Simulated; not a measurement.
# Si: biaxial against axial strain

Aim: for Si, map the energy over biaxial and axial strain.

Method: DFT LDA, scalar-relativistic, plane waves, PAW.

**1. The structure to begin with**

The structure is hexagonal, space group P6_3/mmc (No. 194). The conventional cell has a = 3.831 Å, b = 3.831 Å, c = 6.333 Å, α = 90.00°, β = 90.00°, γ = 120.00°. Si (site symmetry 3m) has 4 Si at 2.35 to 2.37 Å as nearest neighbours.

Coordinates:

```xyz
4
Lattice="3.8313 0.0000 0.0000 -1.9157 3.3180 0.0000 0.0000 0.0000 6.3326" Properties=species:S:1:pos:R:3 pbc="T T T"
Si    0.0000    2.2120    0.3990
Si    1.9157    1.1060    3.5653
Si    0.0000    2.2120    2.7673
Si    1.9157    1.1060    5.9336
```

It goes back to an entry of the Materials Project, which need not be the stable form.

No relaxation comes first: the listed cell is the starting point.

**2. The reference cell**

Reference values: F = -2434.5425 eV; pressure -2.04 GPa; largest force 0.013 eV/Å; gap on the mesh 0.31 eV. It was computed beforehand with the settings of the runs below.

**3. Setting up biaxial against axial strain**

The cell is strained by p along both x and y and by q along z, with fractional coordinates fixed.

**4. At p = -0.080, q = -0.080**

input.yaml

```yaml
crystal:
  lattice:
    - [3.5248120637, 0.0, 0.0]
    - [-1.7624060319, 3.0525767907, 0.0]
    - [0.0, 0.0, 5.8260122402]
  atoms:
    - { symbol: Si, position: [0.3333333333, 0.6666666667, 0.0630095] }
    - { symbol: Si, position: [0.6666666667, 0.3333333333, 0.5630095] }
    - { symbol: Si, position: [0.3333333333, 0.6666666667, 0.4369905] }
    - { symbol: Si, position: [0.6666666667, 0.3333333333, 0.9369905] }
basis:
  ecutwfc: 420
kpoints:
  mp_grid: { grid: [12, 12, 6] }
hamiltonian:
  xc: lda
scf:
  occupations: { method: gaussian, width: 0.03 }
output:
  forces: true
  stress: true
  eigenvalues: true
```

Started as:

```
> dft run input.yaml --threads 1 --pin off --max-ram 2560MiB --backend cpu --events-out ev --progress --plain --runs-dir out
```

The log of the run (excerpt; [...] marks lines left out):

```text
Warning: RAYON_NUM_THREADS=1 ignored (pool sized by the plan → 1); use --threads N
[...]
Pseudopotentials: kind: paw
Pseudopotential: Si, paw, valence charge 4, recommended cutoff 420 eV (normal), Si.paw
Functional definition: SPW92
[...]
Crystal: 4 atoms, lattice volume = 62.686 Å³
Basis set: ecut = 420 eV, 1225 PW (Γ)
Bands: 12, of which v1, the nominal top of the filled ones, is band 8 counted from 1 (7 counted from 0)
Symmetry: 24 space group operations
Space group: P63/mmc (ITA 194), of the structure as read, at distance tolerance 4.0e-5 Å
k-points: 76 of 864
[...]
SCF iter   1: F=—  HF=-2433.108591 eV  |F-HF|=—  |Δ(HF+E_count)|=         —  Δρ=4.46e-3  dr2=1.25e-2  ethr=1.77e-3  ⟨swp⟩=6.4  Hψ=6644  notcnv=0
[...]
SCF converged after 6 iterations
Free energy (F): -2433.103473 eV
[...]
E sigma→0 (E₀):  -2433.103299 eV
Entropy (-TS):   -0.000348 eV (-0.087 meV/atom)
Fermi energy:    9.079832 eV
[...]
--- Forces (eV/Å), atoms counted from 1 ---
  atom   1  Si     0.00000000     0.00000000     0.14896721
  atom   2  Si    -0.00000000    -0.00000000     0.14896721
  atom   3  Si    -0.00000000     0.00000000    -0.14896721
  atom   4  Si    -0.00000000    -0.00000000    -0.14896721
[...]
--- Stress (GPa, compression-positive) ---
       34.753734       0.000000       0.000000
        0.000000      34.753734       0.000000
        0.000000       0.000000      35.361783
  P = ⅓ Tr σ = 34.9564 GPa (349.564 kbar)
--- Band table (eV; the first three rows and the last of 76) ---
  k-point 0: bands = ["-4.9290", "-1.9460", "0.5520", "7.3764", "7.3764", "8.7907", "9.3126", "9.3126", "10.8710", "11.0280", "11.0280", "11.6908"]
[...]
```

Run time: 2.4 s. Hardware: 1 thread of Intel Xeon Platinum 8488C (Sapphire Rapids), shared host; peak memory 0.36 GiB.

**5. Point p = -0.080, q = 0.000**

Edit input.yaml of step 4 so:

```diff
@@ -4,3 +4,3 @@
     - [-1.7624060319, 3.0525767907, 0.0]
-    - [0.0, 0.0, 5.8260122402]
+    - [0.0, 0.0, 6.3326220002]
   atoms:
```

Started as:

```
> dft run input.yaml --threads 1 --pin off --max-ram 2560MiB --backend cpu --events-out ev --progress --plain --runs-dir out
```

The log of the run (excerpt; [...] marks lines left out):

```text
[...]
SCF converged after 6 iterations
Free energy (F): -2433.706466 eV
[...]
E sigma→0 (E₀):  -2433.706429 eV
Entropy (-TS):   -0.000073 eV (-0.018 meV/atom)
Fermi energy:    8.266770 eV
[...]
--- Forces (eV/Å), atoms counted from 1 ---
  atom   1  Si    -0.00000000    -0.00000000     1.44121398
  atom   2  Si     0.00000000    -0.00000000     1.44121398
  atom   3  Si    -0.00000000     0.00000000    -1.44121398
  atom   4  Si     0.00000000     0.00000000    -1.44121398
[...]
--- Stress (GPa, compression-positive) ---
       28.012507       0.000000      -0.000000
        0.000000      28.012507      -0.000000
       -0.000000      -0.000000       3.461314
  P = ⅓ Tr σ = 19.8288 GPa (198.288 kbar)
--- Band table (eV; the first three rows and the last of 76) ---
  k-point 0: bands = ["-5.3141", "-3.1707", "0.0716", "6.9579", "6.9579", "7.4413", "8.2744", "8.2744", "9.1319", "10.5738", "10.5738", "10.5758"]
[...]
```

Run time: 3.2 s. Hardware: 1 thread of Intel Xeon Platinum 8488C (Sapphire Rapids), shared host; peak memory 0.36 GiB.

**6. Point p = -0.080, q = 0.080**

Edit input.yaml of step 5 so:

```diff
@@ -4,3 +4,3 @@
     - [-1.7624060319, 3.0525767907, 0.0]
-    - [0.0, 0.0, 6.3326220002]
+    - [0.0, 0.0, 6.8392317602]
   atoms:
```

Started as:

```
> dft run input.yaml --threads 1 --pin off --max-ram 2560MiB --backend cpu --events-out ev --progress --plain --runs-dir out
```

The log of the run (excerpt; [...] marks lines left out):

```text
[...]
SCF converged after 6 iterations
Free energy (F): -2433.524087 eV
[...]
E sigma→0 (E₀):  -2433.523971 eV
Entropy (-TS):   -0.000231 eV (-0.058 meV/atom)
Fermi energy:    7.224748 eV
[...]
--- Forces (eV/Å), atoms counted from 1 ---
  atom   1  Si    -0.00000000    -0.00000000     1.58212638
  atom   2  Si    -0.00000000     0.00000000     1.58212638
  atom   3  Si    -0.00000000    -0.00000000    -1.58212638
  atom   4  Si     0.00000000     0.00000000    -1.58212638
[...]
--- Stress (GPa, compression-positive) ---
       22.013388       0.000000       0.000000
        0.000000      22.013388       0.000000
        0.000000       0.000000     -11.812067
  P = ⅓ Tr σ = 10.7382 GPa (107.382 kbar)
--- Band table (eV; the first three rows and the last of 76) ---
  k-point 0: bands = ["-5.6902", "-4.1607", "-0.3201", "6.2544", "6.5505", "6.5505", "6.9460", "7.4443", "7.4443", "10.1415", "10.1415", "10.2637"]
[...]
```

It took 5.5 s on 1 thread of Intel Xeon Platinum 8488C (Sapphire Rapids), shared host; peak memory 0.37 GiB.

**7. Point p = 0.000, q = -0.080**

Edit input.yaml of step 6 so:

```diff
@@ -2,5 +2,5 @@
   lattice:
-    - [3.5248120637, 0.0, 0.0]
-    - [-1.7624060319, 3.0525767907, 0.0]
-    - [0.0, 0.0, 6.8392317602]
+    - [3.8313174605, 0.0, 0.0]
+    - [-1.9156587303, 3.3180182508, 0.0]
+    - [0.0, 0.0, 5.8260122402]
   atoms:
```

Started as:

```
> dft run input.yaml --threads 1 --pin off --max-ram 2560MiB --backend cpu --events-out ev --progress --plain --runs-dir out
```

The log of the run (excerpt; [...] marks lines left out):

```text
Warning: RAYON_NUM_THREADS=1 ignored (pool sized by the plan → 1); use --threads N
[...]
[... 3 set-up lines as earlier in the session ...]
[...]
Crystal: 4 atoms, lattice volume = 74.062 Å³
Basis set: ecut = 420 eV, 1459 PW (Γ)
Bands: 12, of which v1, the nominal top of the filled ones, is band 8 counted from 1 (7 counted from 0)
[... 1 set-up line as earlier in the session ...]
[...]
  atom   3  Si     0.00000000     0.00000000     1.45507281
  atom   4  Si    -0.00000000    -0.00000000     1.45507281
[...]
--- Stress (GPa, compression-positive) ---
       -0.568320      -0.000000       0.000000
        0.000000      -0.568320       0.000000
        0.000000       0.000000      24.931067
  P = ⅓ Tr σ = 7.9315 GPa (79.315 kbar)
--- Band table (eV; the first three rows and the last of 76) ---
  k-point 0: bands = ["-5.6637", "-2.5122", "-0.6187", "5.0673", "5.0673", "6.8630", "7.2453", "7.2453", "7.3805", "8.5932", "8.5932", "10.6297"]
[...]
```

Wall time 2.9 s (1 thread of Intel Xeon Platinum 8488C (Sapphire Rapids), shared host); peak memory 0.37 GiB.

**8. p = 0.000, q = 0.080**

Edit input.yaml of step 7 so:

```diff
@@ -4,3 +4,3 @@
     - [-1.9156587303, 3.3180182508, 0.0]
-    - [0.0, 0.0, 5.8260122402]
+    - [0.0, 0.0, 6.8392317602]
   atoms:
```

Started as:

```
> dft run input.yaml --threads 1 --pin off --max-ram 2560MiB --backend cpu --events-out ev --progress --plain --runs-dir out
```

The log of the run (excerpt; [...] marks lines left out):

```text
[...]
SCF converged after 6 iterations
Free energy (F): -2434.167590 eV
[...]
E sigma→0 (E₀):  -2434.167590 eV
Fermi energy:    5.664161 eV
[...]
--- Forces (eV/Å), atoms counted from 1 ---
  atom   1  Si    -0.00000000     0.00000000     0.30807550
  atom   2  Si     0.00000000    -0.00000000     0.30807550
  atom   3  Si    -0.00000000     0.00000000    -0.30807550
  atom   4  Si     0.00000000    -0.00000000    -0.30807550
[...]
--- Stress (GPa, compression-positive) ---
       -3.198581       0.000000       0.000000
        0.000000      -3.198581       0.000000
        0.000000       0.000000     -15.025516
  P = ⅓ Tr σ = -7.1409 GPa (-71.409 kbar)
--- Band table (eV; the first three rows and the last of 76) ---
  k-point 0: bands = ["-6.2328", "-4.5835", "-1.2880", "4.4044", "4.4044", "4.9963", "5.4535", "5.4535", "6.2473", "6.9228", "7.8497", "7.8497"]
[...]
```

Wall time 4 s (1 thread of Intel Xeon Platinum 8488C (Sapphire Rapids), shared host); peak memory 0.38 GiB.

**9. At p = 0.080, q = -0.080**

Edit input.yaml of step 8 so:

```diff
@@ -2,5 +2,5 @@
   lattice:
-    - [3.8313174605, 0.0, 0.0]
-    - [-1.9156587303, 3.3180182508, 0.0]
-    - [0.0, 0.0, 6.8392317602]
+    - [4.1378228574, 0.0, 0.0]
+    - [-2.0689114287, 3.5834597108, 0.0]
+    - [0.0, 0.0, 5.8260122402]
   atoms:
```

Started as:

```
> dft run input.yaml --threads 1 --pin off --max-ram 2560MiB --backend cpu --events-out ev --progress --plain --runs-dir out
```

The log of the run (excerpt; [...] marks lines left out):

```text
Warning: RAYON_NUM_THREADS=1 ignored (pool sized by the plan → 1); use --threads N
[...]
[... 3 set-up lines as earlier in the session ...]
[...]
Crystal: 4 atoms, lattice volume = 86.386 Å³
Basis set: ecut = 420 eV, 1651 PW (Γ)
Bands: 12, of which v1, the nominal top of the filled ones, is band 8 counted from 1 (7 counted from 0)
[... 1 set-up line as earlier in the session ...]
[...]
  atom   3  Si    -0.00000000    -0.00000000     2.07392776
  atom   4  Si    -0.00000000     0.00000000     2.07392776
[...]
--- Stress (GPa, compression-positive) ---
      -15.243410      -0.000000       0.000000
        0.000000     -15.243410       0.000000
        0.000000       0.000000      19.136889
  P = ⅓ Tr σ = -3.7833 GPa (-37.833 kbar)
--- Band table (eV; the first three rows and the last of 76) ---
  k-point 0: bands = ["-6.2887", "-2.9644", "-1.7836", "3.3265", "3.3265", "4.7030", "5.0467", "5.7180", "5.7180", "6.6463", "6.6463", "7.4370"]
[...]
```

Wall time 4.8 s (1 thread of Intel Xeon Platinum 8488C (Sapphire Rapids), shared host); peak memory 0.38 GiB.

**10. Point p = 0.080, q = 0.000**

Edit input.yaml of step 9 so:

```diff
@@ -4,3 +4,3 @@
     - [-2.0689114287, 3.5834597108, 0.0]
-    - [0.0, 0.0, 5.8260122402]
+    - [0.0, 0.0, 6.3326220002]
   atoms:
```

Started as:

```
> dft run input.yaml --threads 1 --pin off --max-ram 2560MiB --backend cpu --events-out ev --progress --plain --runs-dir out
```

The log of the run (excerpt; [...] marks lines left out):

```text
[...]
SCF converged after 6 iterations
Free energy (F): -2433.743785 eV
[...]
E sigma→0 (E₀):  -2433.743746 eV
Entropy (-TS):   -0.000077 eV (-0.019 meV/atom)
Fermi energy:    4.668945 eV
[...]
--- Forces (eV/Å), atoms counted from 1 ---
  atom   1  Si     0.00000000    -0.00000000    -0.53034204
  atom   2  Si     0.00000000     0.00000000    -0.53034204
  atom   3  Si    -0.00000000    -0.00000000     0.53034204
  atom   4  Si     0.00000000     0.00000000     0.53034204
[...]
--- Stress (GPa, compression-positive) ---
      -14.735426       0.000000       0.000000
        0.000000     -14.735426       0.000000
        0.000000       0.000000      -3.204327
  P = ⅓ Tr σ = -10.8917 GPa (-108.917 kbar)
--- Band table (eV; the first three rows and the last of 76) ---
  k-point 0: bands = ["-6.4834", "-4.0469", "-2.0411", "3.0679", "3.0679", "4.3934", "4.5192", "4.7609", "4.7609", "6.0926", "6.3305", "6.3305"]
[...]
```

It took 3.5 s on 1 thread of Intel Xeon Platinum 8488C (Sapphire Rapids), shared host; peak memory 0.39 GiB.

**11. p = 0.080, q = 0.080**

Edit input.yaml of step 10 so:

```diff
@@ -4,3 +4,3 @@
     - [-2.0689114287, 3.5834597108, 0.0]
-    - [0.0, 0.0, 6.3326220002]
+    - [0.0, 0.0, 6.8392317602]
   atoms:
```

Started as:

```
> dft run input.yaml --threads 1 --pin off --max-ram 2560MiB --backend cpu --events-out ev --progress --plain --runs-dir out
```

The log of the run (excerpt; [...] marks lines left out):

```text
[...]
SCF converged after 6 iterations
Free energy (F): -2433.309274 eV
[...]
E sigma→0 (E₀):  -2433.309274 eV
Fermi energy:    4.149910 eV
[...]
--- Forces (eV/Å), atoms counted from 1 ---
  atom   1  Si    -0.00000000     0.00000000    -0.07885758
  atom   2  Si     0.00000000    -0.00000000    -0.07885758
  atom   3  Si    -0.00000000     0.00000000     0.07885758
  atom   4  Si     0.00000000    -0.00000000     0.07885758
[...]
--- Stress (GPa, compression-positive) ---
      -13.902957      -0.000000       0.000000
        0.000000     -13.902957       0.000000
        0.000000       0.000000     -13.929612
  P = ⅓ Tr σ = -13.9118 GPa (-139.118 kbar)
--- Band table (eV; the first three rows and the last of 76) ---
  k-point 0: bands = ["-6.6900", "-4.9180", "-2.2446", "2.8024", "2.8024", "3.7592", "3.9970", "3.9970", "4.3008", "4.6263", "6.0256", "6.0256"]
[...]
```

Wall time 3.9 s (1 thread of Intel Xeon Platinum 8488C (Sapphire Rapids), shared host); peak memory 0.4 GiB.

**12. Point p = -0.080, q = -0.040**

Edit input.yaml of step 11 so:

```diff
@@ -2,5 +2,5 @@
   lattice:
-    - [4.1378228574, 0.0, 0.0]
-    - [-2.0689114287, 3.5834597108, 0.0]
-    - [0.0, 0.0, 6.8392317602]
+    - [3.5248120637, 0.0, 0.0]
+    - [-1.7624060319, 3.0525767907, 0.0]
+    - [0.0, 0.0, 6.0793171202]
   atoms:
```

Started as:

```
> dft run input.yaml --threads 1 --pin off --max-ram 2560MiB --backend cpu --events-out ev --progress --plain --runs-dir out
```

The log of the run (excerpt; [...] marks lines left out):

```text
Warning: RAYON_NUM_THREADS=1 ignored (pool sized by the plan → 1); use --threads N
[...]
[... 3 set-up lines as earlier in the session ...]
[...]
Crystal: 4 atoms, lattice volume = 65.412 Å³
Basis set: ecut = 420 eV, 1287 PW (Γ)
Bands: 12, of which v1, the nominal top of the filled ones, is band 8 counted from 1 (7 counted from 0)
[... 1 set-up line as earlier in the session ...]
[...]
  atom   3  Si    -0.00000000    -0.00000000    -0.98665519
  atom   4  Si     0.00000000     0.00000000    -0.98665519
[...]
--- Stress (GPa, compression-positive) ---
       31.244102      -0.000000       0.000000
       -0.000000      31.244102       0.000000
        0.000000       0.000000      16.862611
  P = ⅓ Tr σ = 26.4503 GPa (264.503 kbar)
--- Band table (eV; the first three rows and the last of 76) ---
  k-point 0: bands = ["-5.1224", "-2.5916", "0.2983", "7.1674", "7.1674", "8.0984", "8.7644", "8.7644", "10.3657", "10.7260", "10.7982", "10.7982"]
[...]
```

Wall time 4.2 s (1 thread of Intel Xeon Platinum 8488C (Sapphire Rapids), shared host); peak memory 0.36 GiB.

**13. p = -0.080, q = 0.040**

Edit input.yaml of step 12 so:

```diff
@@ -4,3 +4,3 @@
     - [-1.7624060319, 3.0525767907, 0.0]
-    - [0.0, 0.0, 6.0793171202]
+    - [0.0, 0.0, 6.5859268802]
   atoms:
```

Started as:

```
> dft run input.yaml --threads 1 --pin off --max-ram 2560MiB --backend cpu --events-out ev --progress --plain --runs-dir out
```

The log of the run (excerpt; [...] marks lines left out):

```text
Warning: RAYON_NUM_THREADS=1 ignored (pool sized by the plan → 1); use --threads N
[...]
[... 3 set-up lines as earlier in the session ...]
[...]
Crystal: 4 atoms, lattice volume = 70.863 Å³
Basis set: ecut = 420 eV, 1361 PW (Γ)
Bands: 12, of which v1, the nominal top of the filled ones, is band 8 counted from 1 (7 counted from 0)
[... 1 set-up line as earlier in the session ...]
[...]
  atom   3  Si    -0.00000000    -0.00000000    -1.60397555
  atom   4  Si     0.00000000     0.00000000    -1.60397555
[...]
--- Stress (GPa, compression-positive) ---
       25.095013       0.000000       0.000000
        0.000000      25.095013       0.000000
        0.000000       0.000000      -5.997848
  P = ⅓ Tr σ = 14.7307 GPa (147.307 kbar)
--- Band table (eV; the first three rows and the last of 76) ---
  k-point 0: bands = ["-5.5016", "-3.6883", "-0.1338", "6.7546", "6.7546", "6.8258", "7.8401", "7.8401", "7.9934", "10.3563", "10.3563", "10.4231"]
[...]
```

It took 3.6 s on 1 thread of Intel Xeon Platinum 8488C (Sapphire Rapids), shared host; peak memory 0.36 GiB.

**14. p = -0.040, q = -0.080**

Edit input.yaml of step 13 so:

```diff
@@ -2,5 +2,5 @@
   lattice:
-    - [3.5248120637, 0.0, 0.0]
-    - [-1.7624060319, 3.0525767907, 0.0]
-    - [0.0, 0.0, 6.5859268802]
+    - [3.6780647621, 0.0, 0.0]
+    - [-1.8390323811, 3.1852975207, 0.0]
+    - [0.0, 0.0, 5.8260122402]
   atoms:
```

Started as:

```
> dft run input.yaml --threads 1 --pin off --max-ram 2560MiB --backend cpu --events-out ev --progress --plain --runs-dir out
```

The log of the run (excerpt; [...] marks lines left out):

```text
[...]
SCF converged after 6 iterations
Free energy (F): -2433.920845 eV
[...]
E sigma→0 (E₀):  -2433.920708 eV
Entropy (-TS):   -0.000275 eV (-0.069 meV/atom)
Fermi energy:    8.006194 eV
[...]
--- Forces (eV/Å), atoms counted from 1 ---
  atom   1  Si    -0.00000000    -0.00000000    -0.83398900
  atom   2  Si     0.00000000     0.00000000    -0.83398900
  atom   3  Si    -0.00000000    -0.00000000     0.83398900
  atom   4  Si     0.00000000     0.00000000     0.83398900
[...]
--- Stress (GPa, compression-positive) ---
       13.711593       0.000000       0.000000
        0.000000      13.711593       0.000000
        0.000000       0.000000      29.261661
  P = ⅓ Tr σ = 18.8949 GPa (188.949 kbar)
--- Band table (eV; the first three rows and the last of 76) ---
  k-point 0: bands = ["-5.3129", "-2.2459", "-0.0388", "6.1380", "6.1380", "7.8202", "8.1990", "8.1990", "9.0223", "9.7400", "9.7400", "11.2940"]
[...]
```

Run time: 2.7 s. Hardware: 1 thread of Intel Xeon Platinum 8488C (Sapphire Rapids), shared host; peak memory 0.36 GiB.

**15. At p = -0.040, q = 0.000**

Edit input.yaml of step 14 so:

```diff
@@ -4,3 +4,3 @@
     - [-1.8390323811, 3.1852975207, 0.0]
-    - [0.0, 0.0, 5.8260122402]
+    - [0.0, 0.0, 6.3326220002]
   atoms:
```

Started as:

```
> dft run input.yaml --threads 1 --pin off --max-ram 2560MiB --backend cpu --events-out ev --progress --plain --runs-dir out
```

The log of the run (excerpt; [...] marks lines left out):

```text
[...]
SCF converged after 6 iterations
Free energy (F): -2434.403008 eV
[...]
E sigma→0 (E₀):  -2434.403008 eV
Fermi energy:    7.332644 eV
[...]
--- Forces (eV/Å), atoms counted from 1 ---
  atom   1  Si     0.00000000    -0.00000000     0.54487945
  atom   2  Si    -0.00000000     0.00000000     0.54487945
  atom   3  Si     0.00000000    -0.00000000    -0.54487945
  atom   4  Si    -0.00000000     0.00000000    -0.54487945
[...]
--- Stress (GPa, compression-positive) ---
       10.074963       0.000000       0.000000
        0.000000      10.074963       0.000000
        0.000000       0.000000      -0.039511
  P = ⅓ Tr σ = 6.7035 GPa (67.035 kbar)
--- Band table (eV; the first three rows and the last of 76) ---
  k-point 0: bands = ["-5.6458", "-3.4309", "-0.4641", "5.7638", "5.7638", "6.6684", "7.1808", "7.1808", "8.7760", "8.8240", "9.3248", "9.3248"]
[...]
```

Run time: 3 s. Hardware: 1 thread of Intel Xeon Platinum 8488C (Sapphire Rapids), shared host; peak memory 0.37 GiB.

**16. p = -0.040, q = 0.080**

Edit input.yaml of step 15 so:

```diff
@@ -4,3 +4,3 @@
     - [-1.8390323811, 3.1852975207, 0.0]
-    - [0.0, 0.0, 6.3326220002]
+    - [0.0, 0.0, 6.8392317602]
   atoms:
```

Started as:

```
> dft run input.yaml --threads 1 --pin off --max-ram 2560MiB --backend cpu --events-out ev --progress --plain --runs-dir out
```

The log of the run (excerpt; [...] marks lines left out):

```text
[...]
SCF converged after 6 iterations
Free energy (F): -2434.100331 eV
[...]
E sigma→0 (E₀):  -2434.100331 eV
Fermi energy:    6.479409 eV
[...]
--- Forces (eV/Å), atoms counted from 1 ---
  atom   1  Si     0.00000000    -0.00000000     0.78258388
  atom   2  Si    -0.00000000     0.00000000     0.78258388
  atom   3  Si     0.00000000    -0.00000000    -0.78258388
  atom   4  Si    -0.00000000     0.00000000    -0.78258388
[...]
--- Stress (GPa, compression-positive) ---
        7.138825       0.000000       0.000000
       -0.000000       7.138825      -0.000000
        0.000000      -0.000000     -14.506435
  P = ⅓ Tr σ = -0.0763 GPa (-0.763 kbar)
--- Band table (eV; the first three rows and the last of 76) ---
  k-point 0: bands = ["-5.9737", "-4.3837", "-0.8106", "5.3981", "5.3981", "5.6226", "6.3713", "6.3713", "6.6184", "8.5071", "8.9293", "8.9293"]
[...]
```

Wall time 3.2 s (1 thread of Intel Xeon Platinum 8488C (Sapphire Rapids), shared host); peak memory 0.37 GiB.

(Continued in part 2 of 2.)
